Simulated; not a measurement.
**CH₄FGeNS: single points with varied inputs**

How do the results and run time of CH₄FGeNS respond when the settings are drawn wide?

The runs use an electronic-structure code, Gaussian basis; the settings change from run to run.

### Step 1. The relaxed structure

The structure was relaxed beforehand with PBE0-D4 in a triple-zeta def2 set.

SMILES `N=C(F)[S][GeH3]`, 9 atoms, charge 0, spin multiplicity 1.

Atoms are counted from 1 here; the program's logs count them from 0.

Bond lengths: N1–C2 1.244 Å, N1–H6 1.017 Å, C2–F3 1.355 Å, C2–S4 1.748 Å, S4–Ge5 2.241 Å, Ge5–H7 1.533 Å, Ge5–H8 1.531 Å, Ge5–H9 1.531 Å. Angles: C2–N1–H6 112.2°, N1–C2–F3 123.2°, N1–C2–S4 123.0°, F3–C2–S4 113.8°, C2–S4–Ge5 101.6°, S4–Ge5–H7 101.9°, S4–Ge5–H8 110.1°, S4–Ge5–H9 110.1°, H7–Ge5–H8 111.3°, H7–Ge5–H9 111.3°, H8–Ge5–H9 111.7°.

### Step 2. B97/6-31G

This run has charge -1, multiplicity 2, restricted open-shell orbitals, atoms shaken by 0.03 Å, relativity set to scalar.

in.yaml reads:

```yaml
crystal:
  periodic: [false, false, false]
  atoms:
    - {symbol: N, position_ang: [2.537569, 0.147345, -0.555462]}
    - {symbol: C, position_ang: [1.319395, 0.043943, -0.145475]}
    - {symbol: F, position_ang: [0.956105, -0.319430, 1.092198]}
    - {symbol: S, position_ang: [0.050893, 0.381914, -1.251061]}
    - {symbol: Ge, position_ang: [-1.776092, -0.017983, 0.020180]}
    - {symbol: H, position_ang: [3.150579, -0.094946, 0.253874]}
    - {symbol: H, position_ang: [-2.894948, 0.303515, -0.941939]}
    - {symbol: H, position_ang: [-1.747214, -1.471692, 0.464244]}
    - {symbol: H, position_ang: [-1.751775, 0.981018, 1.138975]}
basis:
  gaussian: {orbitals: 6-31G}
total_charge: -1
magnetization: {spin_polarized: false, initial_magnetization: 1}
hamiltonian: {xc: {name: B97}, pseudopotentials: {relativity: scalar}}
output: {forces: true}
```

Started as:

```bash
> dft run in.yaml --threads 4 --pin off --events-out ev --progress --plain --max-ram 10444MiB
```

Standard output, cut to the lines that bear on the results:

```text
Functional definition: B97
  name "B97"
  cite "Becke, J. Chem. Phys. 107, 8554 (1997) doi:10.1063/1.475007"
[...]
      + integral(e_c_pw_opposite_spin*poly(b97_u_opposite, cos0, cos1, cos2))
855 factors; integrals over basis functions are off by at most 4.9e-4 eV
[...]
mean field -73144.05459847 eV, -2687.9944276729 hartree, gradient 9.3e-6 eV, S^2 0.750000; 4 other end points of the search recorded, 0 dependent functions left out
[...]
reference -73144.05463933 eV, -2687.9944291743 hartree; 38, 37 occupied and 39, 40 virtual orbitals, 855 factors
Total energy: -73144.05463933 eV, -2687.9944291743 hartree
Relativity: scalar
Atom 0 at     2.537569     0.147345    -0.555462 Å, force     0.615596    -0.439371     1.498422 eV/Å
Atom 1 at     1.319395     0.043943    -0.145475 Å, force     1.652045     1.010481    -3.141428 eV/Å
Atom 2 at     0.956105    -0.319430     1.092198 Å, force    -0.281487    -0.794555     2.802486 eV/Å
Atom 3 at     0.050893     0.381914    -1.251061 Å, force     1.340754     1.119985    -3.416606 eV/Å
Atom 4 at    -1.776092    -0.017983     0.020180 Å, force    -3.022054    -0.926590     1.960321 eV/Å
Atom 5 at     3.150579    -0.094946     0.253874 Å, force     0.433132    -0.034054    -0.180165 eV/Å
Atom 6 at    -2.894948     0.303515    -0.941939 Å, force    -0.379414    -0.005884    -0.285712 eV/Å
Atom 7 at    -1.747214    -1.471692     0.464244 Å, force    -0.259271    -0.214108     0.202055 eV/Å
Atom 8 at    -1.751775     0.981018     1.138975 Å, force    -0.099301     0.284096     0.560627 eV/Å
Dipole moment:     0.481354    -0.067280     0.243980 e Å
```

Wall time 3 s (4 threads of AMD EPYC 9R45, shared host); peak memory 0.36 GiB.

Largest force 3.837 eV/Å.

### Step 3. SVWN5/def2-SVP

Options: unrestricted orbitals.

in.yaml reads:

```yaml
crystal:
  periodic: [false, false, false]
  atoms:
    - {symbol: N, position_ang: [2.568765, 0.133404, -0.531521]}
    - {symbol: C, position_ang: [1.372836, 0.046183, -0.199384]}
    - {symbol: F, position_ang: [0.971753, -0.299200, 1.048127]}
    - {symbol: S, position_ang: [0.054353, 0.359158, -1.303221]}
    - {symbol: Ge, position_ang: [-1.726047, -0.002957, 0.009495]}
    - {symbol: H, position_ang: [3.197490, -0.083344, 0.238072]}
    - {symbol: H, position_ang: [-2.888562, 0.267650, -0.953124]}
    - {symbol: H, position_ang: [-1.733364, -1.454568, 0.496934]}
    - {symbol: H, position_ang: [-1.728622, 0.987273, 1.177521]}
basis:
  gaussian: {orbitals: def2-SVP}
magnetization: {spin_polarized: true, initial_magnetization: 0}
hamiltonian: {xc: {name: SVWN5}}
output: {forces: true}
```

Launched as before.

Standard output, cut to the lines that bear on the results:

```text
Functional definition: SVWN5
  name "SVWN5"
  cite "Dirac, Proc. Camb. Phil. Soc. 26, 376 (1930) doi:10.1017/S0305004100016108"
  cite "Slater, Phys. Rev. 81, 385 (1951) doi:10.1103/PhysRev.81.385"
  cite "Vosko, Wilk & Nusair, Can. J. Phys. 58, 1200 (1980) doi:10.1139/p80-159"
[...]
1266 factors; their error is unknown
[...]
mean field -72486.07782818 eV, -2663.8142273575 hartree, gradient 5.8e-5 eV, S^2 0.000000; 0 other end points of the search recorded, 0 dependent functions left out
[...]
reference -72486.07786037 eV, -2663.8142285402 hartree; 37, 37 occupied and 75, 75 virtual orbitals, 1266 factors
Total energy: -72486.07786037 eV, -2663.8142285402 hartree
Atom 0 at     2.568765     0.133404    -0.531521 Å, force     0.104342     0.167808    -0.604976 eV/Å
Atom 1 at     1.372836     0.046183    -0.199384 Å, force    -0.406065    -0.081439     0.298405 eV/Å
Atom 2 at     0.971753    -0.299200     1.048127 Å, force    -0.154143     0.025214    -0.089575 eV/Å
Atom 3 at     0.054353     0.359158    -1.303221 Å, force    -0.149795     0.016223    -0.057179 eV/Å
Atom 4 at    -1.726047    -0.002957     0.009495 Å, force     0.249154     0.014656    -0.053819 eV/Å
Atom 5 at     3.197490    -0.083344     0.238072 Å, force     0.448397    -0.124063     0.440406 eV/Å
Atom 6 at    -2.888562     0.267650    -0.953124 Å, force    -0.086682     0.023252    -0.082545 eV/Å
Atom 7 at    -1.733364    -1.454568     0.496934 Å, force    -0.002905    -0.134368     0.042962 eV/Å
Atom 8 at    -1.728622     0.987273     1.177521 Å, force    -0.002303     0.092717     0.106319 eV/Å
Dipole moment:    -0.298339    -0.093457     0.338278 e Å
```

Wall time 0.4 s (4 threads of AMD EPYC 9R45, shared host).

Largest force 0.641 eV/Å, dipole 2.21 D, ⟨S²⟩ 0.000.

### Step 4. BLYP/ANO-RCC-VTZP

Set apart from the defaults: coordinates scaled by 1.12, density fitting with def2-universal-jkfit, a point charge of -1.00 e beside it, D3(BJ) dispersion.

in.yaml reads:

```yaml
crystal:
  periodic: [false, false, false]
  atoms:
    - {symbol: N, position_ang: [2.877017, 0.149413, -0.595303]}
    - {symbol: C, position_ang: [1.537576, 0.051725, -0.223310]}
    - {symbol: F, position_ang: [1.088363, -0.335104, 1.173902]}
    - {symbol: S, position_ang: [0.060875, 0.402257, -1.459607]}
    - {symbol: Ge, position_ang: [-1.933173, -0.003312, 0.010634]}
    - {symbol: H, position_ang: [3.581189, -0.093345, 0.266641]}
    - {symbol: H, position_ang: [-3.235189, 0.299768, -1.067499]}
    - {symbol: H, position_ang: [-1.941368, -1.629116, 0.556566]}
    - {symbol: H, position_ang: [-1.936056, 1.105746, 1.318824]}
basis:
  gaussian: {orbitals: ANO-RCC-VTZP, fitting: {mean_field: def2-universal-jkfit}, point_charges: [{charge: -1.00, position_ang: [6.814, 0.147, -0.851]}]}
hamiltonian: {xc: {name: BLYP}, dispersion: d3bj}
output: {forces: true}
```

The command is unchanged.

Standard output, cut to the lines that bear on the results:

```text
Functional definition: BLYP
  name "BLYP"
  cite "Becke, Phys. Rev. A 38, 3098 (1988) doi:10.1103/PhysRevA.38.3098"
  cite "Lee, Yang & Parr, Phys. Rev. B 37, 785 (1988) doi:10.1103/PhysRevB.37.785"
[...]
695 factors; integrals over basis functions are off by at most 6.5e-1 eV
[...]
mean field -73292.46196181 eV, -2693.4482976814 hartree, gradient 4.3e-5 eV, S^2 0.000000; 0 other end points of the search recorded, 0 dependent functions left out
[...]
reference -73292.46242281 eV, -2693.4483146231 hartree; 37, 37 occupied and 186, 186 virtual orbitals, 695 factors
Total energy: -73292.89793147 eV, -2693.4643192711 hartree
Relativity: scalar
Atom 0 at     2.877017     0.149413    -0.595303 Å, force    -4.920683    -0.943565     3.483230 eV/Å
Atom 1 at     1.537576     0.051725    -0.223310 Å, force     4.368364     0.190624    -0.751159 eV/Å
Atom 2 at     1.088363    -0.335104     1.173902 Å, force     0.381436     0.618512    -2.230278 eV/Å
Atom 3 at     0.060875     0.402257    -1.459607 Å, force     0.698236    -0.700237     2.493927 eV/Å
Atom 4 at    -1.933173    -0.003312     0.010634 Å, force     0.143650     0.000070    -0.006685 eV/Å
Atom 5 at     3.581189    -0.093345     0.266641 Å, force    -1.885883     0.629104    -2.255984 eV/Å
Atom 6 at    -3.235189     0.299768    -1.067499 Å, force     1.333963    -0.312412     1.112359 eV/Å
Atom 7 at    -1.941368    -1.629116     0.556566 Å, force    -0.009518     1.725060    -0.575996 eV/Å
Atom 8 at    -1.936056     1.105746     1.318824 Å, force    -0.015081    -1.177845    -1.384898 eV/Å
Dipole moment:     0.036087    -0.046879     0.158209 e Å
```

Wall time 1.9 s (4 threads of AMD EPYC 9R45, shared host); peak memory 0.39 GiB.

Largest force 6.102 eV/Å, dipole 0.81 D.

### Step 5. BLYP/def2-SVPD

Options: a grid of angular degree 47, D3(BJ) with three-body dispersion.

in.yaml reads:

```yaml
crystal:
  periodic: [false, false, false]
  atoms:
    - {symbol: N, position_ang: [2.568765, 0.133404, -0.531521]}
    - {symbol: C, position_ang: [1.372836, 0.046183, -0.199384]}
    - {symbol: F, position_ang: [0.971753, -0.299200, 1.048127]}
    - {symbol: S, position_ang: [0.054353, 0.359158, -1.303221]}
    - {symbol: Ge, position_ang: [-1.726047, -0.002957, 0.009495]}
    - {symbol: H, position_ang: [3.197490, -0.083344, 0.238072]}
    - {symbol: H, position_ang: [-2.888562, 0.267650, -0.953124]}
    - {symbol: H, position_ang: [-1.733364, -1.454568, 0.496934]}
    - {symbol: H, position_ang: [-1.728622, 0.987273, 1.177521]}
basis:
  gaussian: {orbitals: def2-SVPD, final_grid: {core_spheres: 20, valence_spheres: 16, degree: 47}}
hamiltonian: {xc: {name: BLYP}, dispersion: d3bjatm}
```

The command is unchanged.

Standard output:

```text
Functional definition: BLYP
  name "BLYP"
  cite "Becke, Phys. Rev. A 38, 3098 (1988) doi:10.1103/PhysRevA.38.3098"
  cite "Lee, Yang & Parr, Phys. Rev. B 37, 785 (1988) doi:10.1103/PhysRevB.37.785"
  parameter beta = 0.0042
  parameter a = 0.04918
  parameter b = 0.132
  parameter c = 0.2533
  parameter d = 0.349
  exchange = b88_x(beta = beta)
  correlation = lyp_c(a = a, b = b, c = c, d = d)
1464 factors; their error is unknown
mean field evaluation 1: about -72640.7413 eV, gradient 6.5e1 eV
mean field evaluation 2: about -72559.0596 eV, gradient 1.4e2 eV
mean field evaluation 4: about -72648.2892 eV, gradient 1.6e1 eV
mean field evaluation 8: about -72648.8811 eV, gradient 5.1e-1 eV
mean field evaluation 16: about -72648.8227 eV, gradient 4.2e-4 eV
mean field -72648.82269563 eV, -2669.7949909239 hartree, gradient 3.9e-5 eV, S^2 0.000000; 0 other end points of the search recorded, 0 dependent functions left out
reference -72648.82308376 eV, -2669.7950051872 hartree; 37, 37 occupied and 123, 123 virtual orbitals, 1464 factors
Total energy: -72649.29450016 eV, -2669.8123294202 hartree
```

It took 1.1 s on 4 threads of AMD EPYC 9R45, shared host; peak memory 0.26 GiB.

### Step 6. CAM-B3LYP/def2-TZVP

in.yaml, as its differences from that of step 5:

```diff
@@ -13,3 +13,4 @@
 basis:
-  gaussian: {orbitals: def2-SVPD, final_grid: {core_spheres: 20, valence_spheres: 16, degree: 47}}
-hamiltonian: {xc: {name: BLYP}, dispersion: d3bjatm}
+  gaussian: {orbitals: def2-TZVP}
+hamiltonian: {xc: {name: CAM-B3LYP}}
+output: {forces: true}
```

The command is unchanged.

Standard output, cut to the lines that bear on the results:

```text
Functional definition: CAM-B3LYP
  name "CAM-B3LYP"
  cite "Yanai, Tew & Handy, Chem. Phys. Lett. 393, 51 (2004) doi:10.1016/j.cplett.2004.06.011"
  cite "Iikura, Tsuneda, Yanai & Hirao, J. Chem. Phys. 115, 3540 (2001) doi:10.1063/1.1383587"
  cite "Becke, Phys. Rev. A 38, 3098 (1988) doi:10.1103/PhysRevA.38.3098"
  cite "Lee, Yang & Parr, Phys. Rev. B 37, 785 (1988) doi:10.1103/PhysRevB.37.785"
  cite "Vosko, Wilk & Nusair, Can. J. Phys. 58, 1200 (1980) doi:10.1139/p80-159"
[...]
  # Exact exchange under (alpha + beta erf(omega r))/r, Becke's under what is left of 1/r.
[...]
1327 factors; their error is unknown
315 factors; integrals over basis functions are off by at most 1.0e-5 eV
[...]
mean field -72666.85670528 eV, -2670.4577285546 hartree, gradient 2.5e-5 eV, S^2 0.000000; 0 other end points of the search recorded, 0 dependent functions left out
[...]
Total energy: -72666.85683014 eV, -2670.4577331431 hartree
Atom 0 at     2.568765     0.133404    -0.531521 Å, force    -0.238838    -0.057981     0.212408 eV/Å
Atom 1 at     1.372836     0.046183    -0.199384 Å, force     0.304520     0.073229    -0.268884 eV/Å
Atom 2 at     0.971753    -0.299200     1.048127 Å, force     0.026900    -0.024918     0.089138 eV/Å
Atom 3 at     0.054353     0.359158    -1.303221 Å, force    -0.053069     0.006347    -0.021992 eV/Å
Atom 4 at    -1.726047    -0.002957     0.009495 Å, force    -0.118579    -0.012698     0.046490 eV/Å
Atom 5 at     3.197490    -0.083344     0.238072 Å, force     0.022176     0.005954    -0.020863 eV/Å
Atom 6 at    -2.888562     0.267650    -0.953124 Å, force     0.063024    -0.018131     0.064939 eV/Å
Atom 7 at    -1.733364    -1.454568     0.496934 Å, force    -0.003049     0.095563    -0.027925 eV/Å
Atom 8 at    -1.728622     0.987273     1.177521 Å, force    -0.003085    -0.067365    -0.073312 eV/Å
Dipole moment:    -0.365695    -0.088600     0.321769 e Å
```

Wall time 1.5 s (4 threads of AMD EPYC 9R45, shared host); peak memory 0.7 GiB.

Largest force 0.413 eV/Å, dipole 2.38 D.

(Continued in part 2 of 2.)
